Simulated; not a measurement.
# Ga3Pt2: other elements on the same sites, part 2 of 4

What happens to the structure of Ga3Pt2 under Ga → In, Pt → Pd; Ga → Al, Pt → Ni? Each swap replaces an element on all its sites; cell and atoms are relaxed again.

DFT PBEsol, scalar-relativistic, plane waves, PAW.

## (4) The relaxation (In3Pd2)

The input, input.yaml:

```yaml
crystal:
  lattice:
    - [4.5321414794, 0.0, 0.0]
    - [-2.2660707397, 3.9249496547, 0.0]
    - [0.0, 0.0, 5.5817294521]
  atoms:
    - { symbol: In, position: [0.0, 0.0, 0.0] }
    - { symbol: In, position: [0.3333333333, 0.6666666667, 0.6430217975] }
    - { symbol: In, position: [0.6666666667, 0.3333333333, 0.3569782025] }
    - { symbol: Pd, position: [0.3333333333, 0.6666666667, 0.1629163992] }
    - { symbol: Pd, position: [0.6666666667, 0.3333333333, 0.8370836008] }
basis:
  ecutwfc: 420
kpoints:
  mp_grid: { grid: [12, 12, 6] }
hamiltonian:
  xc: pbesol
scf:
  occupations: { method: gaussian, width: 0.1 }
output:
  forces: true
  stress: true
  eigenvalues: true
relax:
  adjacent_minimum: "off"
  f_tol: 0.01
  max_steps: 60
  cell: { stress_tol: 0.1 }
```

On the command line:

```
$ dft run input.yaml --threads 1 --pin off --max-ram 2560MiB --backend cpu --events-out ev --progress --plain --runs-dir out
```

The log of the run:

```text
Warning: RAYON_NUM_THREADS=1 ignored (pool sized by the plan → 1); use --threads N
Engine: dft, aarch64-unknown-linux-gnu
Pseudopotentials: kind: paw
Pseudopotential: In, paw, valence charge 13, recommended cutoff 420 eV (normal), In.paw
Pseudopotential: Pd, paw, valence charge 18, recommended cutoff 420 eV (normal), Pd.paw
Functional definition: PBEsol
  exchange = pbesol_x
  correlation = pbesol_c
Crystal: 5 atoms, lattice volume = 99.290 Å³
Basis set: ecut = 420 eV, 1897 PW (Γ), exchange–correlation on 64×64×80 points (8 copies of the dense FFT grid, shifted against one another)
Bands: 45, of which v1, the nominal top of the filled ones, is band 38 counted from 1 (37 counted from 0)
Symmetry: 12 space group operations
Space group: P-3m1 (ITA 164), of the structure as read, at distance tolerance 4.6e-5 Å
k-points: 100 of 864
Non-local potential: In, projectors of the file, l = 0: 2, l = 1: 2, l = 2: 2, l = 3: 2
Non-local potential: Pd, projectors of the file, l = 0: 2, l = 1: 2, l = 2: 2, l = 3: 1
PAW form: soft (Blöchl's): semilocal exchange-correlation on the pseudo side does not see the compensation charge
PAW frozen core: In, regenerated for the run's functional, and the local potential with it (the file was generated under x = pbe(κ = 0.804, μ = 0.2195149727645171), c = pbe(β = 0.06672455060314922))
PAW frozen core: Pd, regenerated for the run's functional, and the local potential with it (the file was generated under x = pbe(κ = 0.804, μ = 0.2195149727645171), c = pbe(β = 0.06672455060314922))
PAW one-centre angular grid: In, 590 points (default); XC on 64 Gauss nodes
PAW one-centre angular grid: Pd, 590 points (default); XC on 64 Gauss nodes
Initial density: superposition of atomic densities (neutral atoms: chi_scale 0, normalization atom), corrected by the library's trained network
Initial wavefunctions: pseudopotential atomic-orbital guess
Functional: x = pbesol(κ = 0.804, μ = 0.12345679012345678), c = pbesol(β = 0.046)
SCF iter   1: F=—  HF=-30391.985594 eV  |F-HF|=—  |Δ(HF+E_count)|=         —  Δρ=8.37e-3  dr2=8.12e-2  ethr=1.77e-3  ⟨swp⟩=6.4  Hψ=17140  notcnv=0  defer=10
preconditioner: auto → LDOS  [metal: Δε(μ)=0.036 eV  Ē_g=13.120 eV  σ=0.100 eV  W_gap=0.20  n_scr=22 (ndim 8)  ℏωp=28.6 eV  f_vac=0.027  D(μ)=1.72/eV (n_scr^D=8)  β→1.0]
SCF iter   2: F=—  HF=-30391.986041 eV  |F-HF|=—  |Δ(HF+E_count)|=   4.47e-4  Δρ=8.81e-3  dr2=7.05e-2  ethr=1.08e-4  ⟨swp⟩=2.0  Hψ=9356  notcnv=0  defer=242
SCF iter   3: F=—  HF=-30391.968339 eV  |F-HF|=—  |Δ(HF+E_count)|=   1.77e-2  Δρ=4.17e-4  dr2=1.16e-4  ethr=9.39e-5  ⟨swp⟩=3.0  Hψ=8240  notcnv=0  defer=242
SCF iter   4: F=—  HF=-30391.968336 eV  |F-HF|=—  |Δ(HF+E_count)|=   3.75e-6  Δρ=1.12e-4  dr2=1.71e-5  ethr=1.55e-7  ⟨swp⟩=2.0  Hψ=7195  notcnv=0  defer=242
SCF iter   5: F=—  HF=-30391.968319 eV  |F-HF|=—  |Δ(HF+E_count)|=   1.64e-5  Δρ=4.27e-5  dr2=2.35e-6  ethr=2.28e-8  ⟨swp⟩=2.0  Hψ=7212  notcnv=0  defer=242
SCF iter   6: F=—  HF=-30391.968319 eV  |F-HF|=—  |Δ(HF+E_count)|=   3.56e-7  Δρ=1.08e-5  dr2=1.54e-7  ethr=3.14e-9  ⟨swp⟩=2.0  Hψ=7203  notcnv=0  defer=242
SCF iter   7: F=-30391.968319 eV  HF=-30391.968319 eV  |F-HF|=2.50e-9  |Δ(HF+E_count)|=   3.69e-9  Δρ=3.79e-6  dr2=1.45e-8  ethr=1.33e-10  ⟨swp⟩=8.7  Hψ=17548  notcnv=0
SCF 1 converged in 7 iterations: F = -30391.968319 eV  dr2 = 1.45e-8
relax step   1: F+E_penalty+E_count = -30391.96831879 eV  Δ(F+E_penalty+E_count) = +0.000e0 eV  max|allowed force component| = 5.681e-1 eV/Å  Δτ_max = 0.0000 Å  P = -1.346 GPa  Ω = 99.290 Å³  (7 SCF iters, dr2 threshold 1.00e-7 eV, accepted)
Crystal: 5 atoms, lattice volume = 95.346 Å³
Basis set: ecut = 420 eV, 1873 PW (Γ), exchange–correlation on 64×64×80 points (8 copies of the dense FFT grid, shifted against one another)
Initial density: handed on by an earlier stage of this run
Initial wavefunctions: those handed on with the density
iter 1 solved again at ethr=2.93e-4 eV; its pass at ethr=3.10e-3 eV (dr2=2.19e-1 eV) is discarded
SCF iter   1: F=—  HF=-30392.023874 eV  |F-HF|=—  |Δ(HF+E_count)|=         —  Δρ=1.49e-2  dr2=2.19e-1  ethr=2.93e-4  ⟨swp⟩=1.1  Hψ=23591  notcnv=0
preconditioner: auto → LDOS  [metal: Δε(μ)=0.006 eV  Ē_g=13.441 eV  σ=0.100 eV  W_gap=0.03  n_scr=22 (ndim 8)  ℏωp=29.2 eV  f_vac=0.025  D(μ)=1.58/eV (n_scr^D=8)  β→1.0]
SCF iter   2: F=—  HF=-30392.025487 eV  |F-HF|=—  |Δ(HF+E_count)|=   1.61e-3  Δρ=1.32e-2  dr2=2.25e-1  ethr=2.92e-4  ⟨swp⟩=2.4  Hψ=8867  notcnv=0
SCF iter   3: F=—  HF=-30391.966515 eV  |F-HF|=—  |Δ(HF+E_count)|=   5.90e-2  Δρ=1.16e-3  dr2=1.01e-3  ethr=2.92e-4  ⟨swp⟩=2.0  Hψ=7053  notcnv=0  defer=234
SCF iter   4: F=—  HF=-30391.966362 eV  |F-HF|=—  |Δ(HF+E_count)|=   1.53e-4  Δρ=3.58e-4  dr2=1.40e-4  ethr=1.35e-6  ⟨swp⟩=2.0  Hψ=7674  notcnv=0  defer=234
SCF iter   5: F=—  HF=-30391.966314 eV  |F-HF|=—  |Δ(HF+E_count)|=   4.75e-5  Δρ=8.94e-5  dr2=5.76e-6  ethr=1.87e-7  ⟨swp⟩=2.0  Hψ=7165  notcnv=0  defer=234
SCF iter   6: F=—  HF=-30391.966315 eV  |F-HF|=—  |Δ(HF+E_count)|=   5.36e-8  Δρ=2.84e-5  dr2=6.95e-7  ethr=6.67e-10  ⟨swp⟩=10.0  Hψ=20390  notcnv=0
SCF iter   7: F=-30391.966314 eV  HF=-30391.966314 eV  |F-HF|=1.81e-8  |Δ(HF+E_count)|=   1.10e-7  Δρ=7.26e-6  dr2=2.71e-8  ethr=6.67e-10  ⟨swp⟩=4.1  Hψ=13904  notcnv=0
SCF 2 converged in 7 iterations: F = -30391.966314 eV  dr2 = 2.71e-8
relax step   2: F+E_penalty+E_count = -30391.96631442 eV  Δ(F+E_penalty+E_count) = +2.004e-3 eV  max|allowed force component| = 5.276e-1 eV/Å  Δτ_max = 0.1095 Å  P = +3.769 GPa  Ω = 95.346 Å³  energy of the carried Pulay correction = +1.412e-3 eV  (7 SCF iters, dr2 threshold 5.00e-7 eV, rejected (line search))
Crystal: 5 atoms, lattice volume = 98.250 Å³
iter 1 solved again at ethr=8.52e-5 eV; its pass at ethr=3.10e-3 eV (dr2=6.39e-2 eV) is discarded
SCF iter   1: F=—  HF=-30392.034402 eV  |F-HF|=—  |Δ(HF+E_count)|=         —  Δρ=7.86e-3  dr2=6.52e-2  ethr=8.52e-5  ⟨swp⟩=1.1  Hψ=21630  notcnv=0
preconditioner: auto → LDOS  [metal: Δε(μ)=0.021 eV  Ē_g=13.240 eV  σ=0.100 eV  W_gap=0.12  n_scr=22 (ndim 8)  ℏωp=28.8 eV  f_vac=0.028  D(μ)=1.77/eV (n_scr^D=8)  β→1.0]
SCF iter   2: F=—  HF=-30392.032507 eV  |F-HF|=—  |Δ(HF+E_count)|=   1.89e-3  Δρ=6.40e-3  dr2=5.44e-2  ethr=8.52e-5  ⟨swp⟩=2.0  Hψ=8801  notcnv=0
SCF iter   3: F=—  HF=-30392.018194 eV  |F-HF|=—  |Δ(HF+E_count)|=   1.43e-2  Δρ=6.97e-4  dr2=5.01e-4  ethr=7.25e-5  ⟨swp⟩=2.0  Hψ=6068  notcnv=0  defer=7
SCF iter   4: F=—  HF=-30392.018110 eV  |F-HF|=—  |Δ(HF+E_count)|=   8.35e-5  Δρ=1.87e-4  dr2=3.57e-5  ethr=6.68e-7  ⟨swp⟩=2.0  Hψ=7635  notcnv=0  defer=7
SCF iter   5: F=—  HF=-30392.018106 eV  |F-HF|=—  |Δ(HF+E_count)|=   4.26e-6  Δρ=4.24e-5  dr2=1.19e-6  ethr=4.76e-8  ⟨swp⟩=2.0  Hψ=7264  notcnv=0  defer=7
SCF iter   6: F=—  HF=-30392.018105 eV  |F-HF|=—  |Δ(HF+E_count)|=   4.57e-7  Δρ=1.26e-5  dr2=1.26e-7  ethr=1.59e-9  ⟨swp⟩=2.0  Hψ=7290  notcnv=0  defer=7
SCF iter   7: F=—  HF=-30392.018105 eV  |F-HF|=—  |Δ(HF+E_count)|=   3.27e-9  Δρ=4.08e-6  dr2=1.19e-8  ethr=1.68e-10  ⟨swp⟩=2.0  Hψ=6464  notcnv=0  defer=7
SCF iter   8: F=—  HF=-30392.018105 eV  |F-HF|=—  |Δ(HF+E_count)|=   4.45e-9  Δρ=7.43e-7  dr2=4.26e-10  ethr=1.59e-11  ⟨swp⟩=2.0  Hψ=5805  notcnv=0  defer=7
SCF iter   9: F=-30392.018105 eV  HF=-30392.018105 eV  |F-HF|=3.64e-12  |Δ(HF+E_count)|=  3.49e-10  Δρ=1.35e-7  dr2=1.62e-11  ethr=1.00e-12  ⟨swp⟩=5.6  Hψ=16504  notcnv=0
SCF 3 converged in 9 iterations: F = -30392.018105 eV  dr2 = 1.62e-11
relax step   3: F+E_penalty+E_count = -30392.01810549 eV  Δ(F+E_penalty+E_count) = -4.979e-2 eV  max|allowed force component| = 1.702e-1 eV/Å  Δτ_max = 0.0537 Å  P = -0.326 GPa  Ω = 98.250 Å³  energy of the carried Pulay correction = +3.666e-4 eV  (9 SCF iters, accepted)
Crystal: 5 atoms, lattice volume = 97.886 Å³
iter 1 solved again at ethr=1.83e-5 eV; its pass at ethr=3.10e-3 eV (dr2=1.37e-2 eV) is discarded
SCF iter   1: F=—  HF=-30392.027241 eV  |F-HF|=—  |Δ(HF+E_count)|=         —  Δρ=3.69e-3  dr2=1.36e-2  ethr=1.83e-5  ⟨swp⟩=2.9  Hψ=19576  notcnv=0
preconditioner: auto → LDOS  [metal: Δε(μ)=0.009 eV  Ē_g=13.261 eV  σ=0.100 eV  W_gap=0.05  n_scr=22 (ndim 8)  ℏωp=28.8 eV  f_vac=0.027  D(μ)=1.74/eV (n_scr^D=8)  β→1.0]
SCF iter   2: F=—  HF=-30392.027791 eV  |F-HF|=—  |Δ(HF+E_count)|=   5.50e-4  Δρ=3.15e-3  dr2=1.64e-2  ethr=1.82e-5  ⟨swp⟩=2.0  Hψ=8167  notcnv=0
SCF iter   3: F=—  HF=-30392.022996 eV  |F-HF|=—  |Δ(HF+E_count)|=   4.80e-3  Δρ=3.28e-4  dr2=7.50e-5  ethr=1.82e-5  ⟨swp⟩=2.0  Hψ=6084  notcnv=0
SCF iter   4: F=—  HF=-30392.022985 eV  |F-HF|=—  |Δ(HF+E_count)|=   1.08e-5  Δρ=1.21e-4  dr2=1.58e-5  ethr=1.00e-7  ⟨swp⟩=2.0  Hψ=8051  notcnv=0
SCF iter   5: F=-30392.022980 eV  HF=-30392.022980 eV  |F-HF|=6.26e-8  |Δ(HF+E_count)|=   5.05e-6  Δρ=2.20e-5  dr2=3.08e-7  ethr=6.67e-10  ⟨swp⟩=4.9  Hψ=22863  notcnv=0
SCF 4 converged in 5 iterations: F = -30392.022980 eV  dr2 = 3.08e-7
relax step   4: F+E_penalty+E_count = -30392.02297979 eV  Δ(F+E_penalty+E_count) = -4.874e-3 eV  max|allowed force component| = 2.538e-2 eV/Å  Δτ_max = 0.0298 Å  P = +0.172 GPa  Ω = 97.886 Å³  energy of the carried Pulay correction = +4.961e-4 eV  (5 SCF iters, dr2 threshold 5.00e-7 eV, accepted)
Crystal: 5 atoms, lattice volume = 98.063 Å³
iter 1 solved again at ethr=6.43e-7 eV; its pass at ethr=3.10e-3 eV (dr2=4.82e-4 eV) is discarded
SCF iter   1: F=—  HF=-30392.023234 eV  |F-HF|=—  |Δ(HF+E_count)|=         —  Δρ=6.16e-4  dr2=5.14e-4  ethr=6.43e-7  ⟨swp⟩=2.9  Hψ=19454  notcnv=0
preconditioner: auto → LDOS  [metal: Δε(μ)=0.001 eV  Ē_g=13.249 eV  σ=0.100 eV  W_gap=0.01  n_scr=22 (ndim 8)  ℏωp=28.8 eV  f_vac=0.027  D(μ)=1.77/eV (n_scr^D=8)  β→1.0]
SCF iter   2: F=—  HF=-30392.023255 eV  |F-HF|=—  |Δ(HF+E_count)|=   2.04e-5  Δρ=5.82e-4  dr2=5.47e-4  ethr=6.43e-7  ⟨swp⟩=2.0  Hψ=8052  notcnv=0
SCF iter   3: F=—  HF=-30392.023106 eV  |F-HF|=—  |Δ(HF+E_count)|=   1.48e-4  Δρ=4.39e-5  dr2=8.85e-7  ethr=6.43e-7  ⟨swp⟩=2.3  Hψ=6608  notcnv=0
SCF iter   4: F=—  HF=-30392.023109 eV  |F-HF|=—  |Δ(HF+E_count)|=   2.26e-6  Δρ=1.70e-5  dr2=3.07e-7  ethr=1.71e-10  ⟨swp⟩=7.0  Hψ=20280  notcnv=0
SCF iter   5: F=-30392.023108 eV  HF=-30392.023108 eV  |F-HF|=3.69e-9  |Δ(HF+E_count)|=   8.43e-8  Δρ=3.54e-6  dr2=8.85e-9  ethr=1.71e-10  ⟨swp⟩=4.4  Hψ=14406  notcnv=0
SCF 5 converged in 5 iterations: F = -30392.023108 eV  dr2 = 8.85e-9
relax step   5: F+E_penalty+E_count = -30392.02310846 eV  Δ(F+E_penalty+E_count) = -1.287e-4 eV  max|allowed force component| = 1.123e-2 eV/Å  Δτ_max = 0.0038 Å  P = -0.024 GPa  Ω = 98.063 Å³  energy of the carried Pulay correction = +4.333e-4 eV  (5 SCF iters, dr2 threshold 1.29e-7 eV, accepted)
Crystal: 5 atoms, lattice volume = 98.043 Å³
iter 1 solved again at ethr=1.37e-8 eV; its pass at ethr=3.10e-3 eV (dr2=1.03e-5 eV) is discarded
SCF iter   1: F=—  HF=-30392.023131 eV  |F-HF|=—  |Δ(HF+E_count)|=         —  Δρ=9.25e-5  dr2=1.10e-5  ethr=1.37e-8  ⟨swp⟩=2.1  Hψ=19386  notcnv=0
preconditioner: auto → LDOS  [metal: Δε(μ)=0.003 eV  Ē_g=13.250 eV  σ=0.100 eV  W_gap=0.02  n_scr=22 (ndim 8)  ℏωp=28.8 eV  f_vac=0.027  D(μ)=1.77/eV (n_scr^D=8)  β→1.0]
SCF iter   2: F=—  HF=-30392.023140 eV  |F-HF|=—  |Δ(HF+E_count)|=   8.88e-6  Δρ=8.29e-5  dr2=1.15e-5  ethr=1.37e-8  ⟨swp⟩=2.0  Hψ=8048  notcnv=0
SCF iter   3: F=—  HF=-30392.023140 eV  |F-HF|=—  |Δ(HF+E_count)|=   1.61e-7  Δρ=1.18e-5  dr2=1.72e-7  ethr=1.37e-8  ⟨swp⟩=2.0  Hψ=7443  notcnv=0
SCF iter   4: F=—  HF=-30392.023137 eV  |F-HF|=—  |Δ(HF+E_count)|=   2.87e-6  Δρ=3.88e-6  dr2=1.36e-8  ethr=2.30e-10  ⟨swp⟩=2.0  Hψ=7990  notcnv=0
SCF iter   5: F=-30392.023137 eV  HF=-30392.023137 eV  |F-HF|=1.71e-10  |Δ(HF+E_count)|=   3.02e-9  Δρ=5.46e-7  dr2=3.15e-10  ethr=1.05e-11  ⟨swp⟩=4.0  Hψ=13763  notcnv=0
SCF 6 converged in 5 iterations: F = -30392.023137 eV  dr2 = 3.15e-10
relax step   6: F+E_penalty+E_count = -30392.02313742 eV  Δ(F+E_penalty+E_count) = -2.896e-5 eV  max|allowed force component| = 4.118e-4 eV/Å  Δτ_max = 0.0011 Å  P = -0.005 GPa  Ω = 98.043 Å³  energy of the carried Pulay correction = +4.403e-4 eV  (5 SCF iters, dr2 threshold 7.88e-9 eV, accepted)
Initial wavefunctions: pseudopotential atomic-orbital guess (no wavefunctions were taken with the density)
iter 1 solved again at ethr=3.26e-8 eV; its pass at ethr=3.10e-3 eV (dr2=2.45e-5 eV) is discarded
SCF iter   1: F=—  HF=-30392.022685 eV  |F-HF|=—  |Δ(HF+E_count)|=         —  Δρ=2.73e-5  dr2=1.33e-7  ethr=3.26e-8  ⟨swp⟩=3.2  Hψ=29391  notcnv=0
SCF iter   2: F=—  HF=-30392.022689 eV  |F-HF|=—  |Δ(HF+E_count)|=   4.20e-6  Δρ=1.18e-5  dr2=9.53e-8  ethr=1.78e-10  ⟨swp⟩=2.0  Hψ=8245  notcnv=0
SCF iter   3: F=—  HF=-30392.022689 eV  |F-HF|=—  |Δ(HF+E_count)|=   3.52e-8  Δρ=3.46e-6  dr2=9.12e-9  ethr=1.27e-10  ⟨swp⟩=2.0  Hψ=8042  notcnv=0
SCF iter   4: F=—  HF=-30392.022689 eV  |F-HF|=—  |Δ(HF+E_count)|=   2.79e-9  Δρ=5.61e-7  dr2=2.19e-10  ethr=1.22e-11  ⟨swp⟩=2.0  Hψ=7376  notcnv=0
SCF iter   5: F=-30392.022689 eV  HF=-30392.022689 eV  |F-HF|=7.28e-12  |Δ(HF+E_count)|=  8.73e-11  Δρ=1.25e-7  dr2=1.22e-11  ethr=1.00e-12  ⟨swp⟩=5.2  Hψ=16854  notcnv=0
SCF 7 converged in 5 iterations: F = -30392.022689 eV  dr2 = 1.22e-11
relax step   7: F+E_penalty+E_count = -30392.02268904 eV  Δ(F+E_penalty+E_count) = +4.484e-4 eV  max|allowed force component| = 4.284e-4 eV/Å  Δτ_max = 0.0000 Å  P = -0.002 GPa  Ω = 98.043 Å³  stress off target by 2.23e-2 GPa  SCF on the basis re-selected at this cell (its energy is not comparable with the rows above)  (5 SCF iters)
basis re-selected at this cell: Δ(F+E_penalty+E_count) = +4.484e-4 eV, ΔP = +0.003 GPa vs the last step (what re-selecting the basis moved, of the pressure what is left beyond the Pulay correction that the steps carried, after the strain that the cell walked since its last selection, with what the two solves' SCF thresholds leave and, on support functions, any second-order correction that the steps lacked; it is no measure of the basis error at this ecutwfc). This SCF's stress stands 2.23e-2 GPa from its target on what of the cell is left free (relax.cell.stress_tol is 1.00e-1 GPa) and its largest allowed force component is 4.28e-4 eV/Å (relax.f_tol is 1.00e-2 eV/Å): within both
SCF converged after 5 iterations
Free energy (F): -30392.022689 eV
Harris-Foulkes:  -30392.022689 eV  (|F-HF|=7.28e-12)
Internal energy: -30392.013845 eV  (E = F + TS)
E sigma→0 (E₀):  -30392.018267 eV
Entropy (-TS):   -0.008844 eV (-1.769 meV/atom)
Fermi energy:    14.392212 eV
--- Per-component energies (eV) ---
  E_band       = -407.548821
  E_kinetic    = 1763.501400
  E_local      = -7962.195174  (includes V_loc(G=0)·N_el)
  E_nonlocal   = 1543.129077
  E_hartree    = 3272.795420
  E_xc         = -978.608114
  E_vxc        = -725.964292  (∫ρ·V_xc dr)
  E_paw        = -19624.204696  (= ΣΔE_a)
  E_vpaw       = -1571.610957  (= ΣTr[D̂ρ^β])
  E_aug_tail   = 0.000484  (compensation charges beyond the density's cutoff)
  E_ewald      = -8407.744998
  E_core_change = 1.312756  (= ΣΔE_core)
  E_smearing   = -0.008844  (= −TS)
  E_closure    = -0.000000  (closes the sum)
  Σ components = -30392.022689   (vs F -30392.022689, Δ=0.00e0)
--- Forces (eV/Å), atoms counted from 1 ---
  atom   1  In    -0.00000000    -0.00000000     0.00000000
  atom   2  In     0.00000000     0.00000000    -0.00030460
  atom   3  In     0.00000000    -0.00000000     0.00030460
  atom   4  Pd     0.00000000    -0.00000000    -0.00042841
  atom   5  Pd     0.00000000     0.00000000     0.00042841
  max |Σ_I F_I| component: 9.25e-18 eV/Å
--- Stress (GPa, compression-positive) ---
        0.008288      -0.000000      -0.000000
       -0.000000       0.008288      -0.000000
       -0.000000      -0.000000      -0.022333
  P = ⅓ Tr σ = -0.0019 GPa (-0.019 kbar)
--- Band table (eV; the first three rows and the last of 100) ---
  k-point 0: bands = ["-70.2906", "-70.2851", "-36.0779", "-36.0693", "-36.0693", "-36.0569", "-36.0404", "-36.0404", "-0.4544", "-0.4544", "-0.2404", "-0.2255", "-0.2040", "-0.2040", "-0.1937", "-0.1937", "-0.0026", "-0.0026", "0.0512", "0.0955", "0.0955", "0.1523", "0.1523", "4.5385", "8.4993", "8.9398", "9.9510", "9.9510", "10.6595", "10.6595", "11.3897", "11.3897", "11.9845", "11.9845", "12.8263", "12.9051", "16.0410", "16.0410", "16.8963", "17.0686", "17.8932", "17.8932", "19.5694", "19.6394", "19.6394"]
  k-point 1: bands = ["-70.2906", "-70.2851", "-36.0779", "-36.0693", "-36.0693", "-36.0570", "-36.0405", "-36.0405", "-0.4341", "-0.4341", "-0.2644", "-0.2408", "-0.2408", "-0.1758", "-0.1498", "-0.1498", "-0.0619", "-0.0619", "0.0500", "0.0775", "0.0775", "0.2056", "0.2056", "4.6863", "7.8208", "9.3576", "9.8990", "9.8990", "10.6252", "10.6252", "11.4561", "11.4561", "11.9467", "11.9791", "11.9791", "14.1423", "16.2195", "16.2195", "16.5401", "17.4340", "17.9804", "17.9804", "19.2503", "19.4075", "19.4075"]
  k-point 2: bands = ["-70.2906", "-70.2851", "-36.0781", "-36.0693", "-36.0693", "-36.0574", "-36.0405", "-36.0405", "-0.3769", "-0.3769", "-0.2746", "-0.2681", "-0.2681", "-0.1696", "-0.1696", "-0.1084", "-0.1054", "-0.1054", "0.0416", "0.0591", "0.0591", "0.2643", "0.2643", "5.1183", "6.8528", "9.6852", "9.8042", "9.8042", "10.5589", "10.5589", "11.4512", "11.6052", "11.6052", "11.9401", "11.9401", "15.0756", "16.6715", "16.6715", "16.7117", "17.9654", "18.2301", "18.2301", "18.6392", "18.8933", "18.8933"]
  k-point 99: bands = ["-70.2878", "-70.2878", "-36.0790", "-36.0790", "-36.0739", "-36.0438", "-36.0438", "-36.0365", "-0.2875", "-0.2445", "-0.2445", "-0.2007", "-0.2007", "-0.1611", "-0.1255", "-0.1255", "-0.1204", "-0.0151", "0.0008", "0.0008", "0.0307", "0.0307", "0.1186", "8.0363", "8.5210", "8.5210", "9.5312", "9.5312", "9.9736", "10.7097", "10.7150", "10.7150", "11.4978", "11.7992", "11.7992", "12.2327", "12.4535", "12.4535", "14.0160", "19.9655", "20.3354", "20.3354", "21.4614", "21.5478", "21.5478"]
--- Relaxed structure (6 steps of the walk, 5 accepted, 1 SCFs on fresh bases) ---
  F+E_penalty+E_count = -30392.02268904 eV   max|allowed force component| = 4.284e-4 eV/Å   (the final SCF, on the basis selected at the relaxed cell)
  cell:  # Å, volume = 98.0429 Å³
    - [4.527761876625559, 0.0, 0.0]
    - [-2.2638809383127794, 3.9211568074444374, 3.3084262409523775e-32]
    - [0.0, 4.70496230877711e-32, 5.5222798765087955]
  atoms:
    - { symbol: In, position: [5.536568950782884e-34, -3.2201471030074374e-36, 1.5539300953794495e-20] }
    - { symbol: In, position: [0.3333333333333333, 0.6666666666666666, 0.6443341622160034] }
    - { symbol: In, position: [0.6666666666666666, 0.3333333333333333, 0.3556658377839966] }
    - { symbol: Pd, position: [0.3333333333333333, 0.6666666666666666, 0.1486137576096757] }
    - { symbol: Pd, position: [0.6666666666666666, 0.3333333333333333, 0.8513862423903243] }
```

Run time: 3.7 min. Hardware: 1 thread of Arm Neoverse V1, shared host; peak memory 0.59 GiB.

The steps of the relaxation:

| step | E - E(step 1) (eV/cell) | largest force component (eV/Å) | pressure (GPa) | volume (Å³) |
| --- | --- | --- | --- | --- |
| 1 | 0.0000 | 0.5681 | -1.35 | 99.29 |
| 2 | 0.0020 | 0.5276 | 3.77 | 95.35 |
| 3 | -0.0498 | 0.1702 | -0.33 | 98.25 |
| 4 | -0.0547 | 0.0254 | 0.17 | 97.89 |
| 5 | -0.0548 | 0.0112 | -0.02 | 98.06 |
| 6 | -0.0548 | 0.0004 | 0.00 | 98.04 |
| 7 | -0.0544 | 0.0004 | 0.00 | 98.04 |

Step 1 is the start. Step 7 repeats the geometry before it on a plane-wave basis chosen anew for that cell, so its energy need not be comparable with the rows above. Step 2 was tried and not accepted.

|  | before | after | change |
| --- | --- | --- | --- |
| a (Å) | 4.532 | 4.528 | -0.1 % |
| b (Å) | 4.532 | 4.528 | -0.1 % |
| c (Å) | 5.582 | 5.522 | -1.1 % |
| volume (Å³/atom) | 19.86 | 19.61 | -1.3 % |
| shortest distance (Å) | 2.680 | 2.738 | +2.2 % |
| space group (0.01 Å) | P-3m1 | P-3m1 | same |

Forces and stress were held to the start's 12 operations: a distortion of lower symmetry was not tested.

## (5) Ga → Al, Pt → Ni: the starting cell

The start of Al3Ni2: fractional positions of relaxed Ga3Pt2, cell scaled by 0.972, a guess from tabulated radii. Atoms that may carry a moment start with parallel spins.

[end of part 2 of 4]
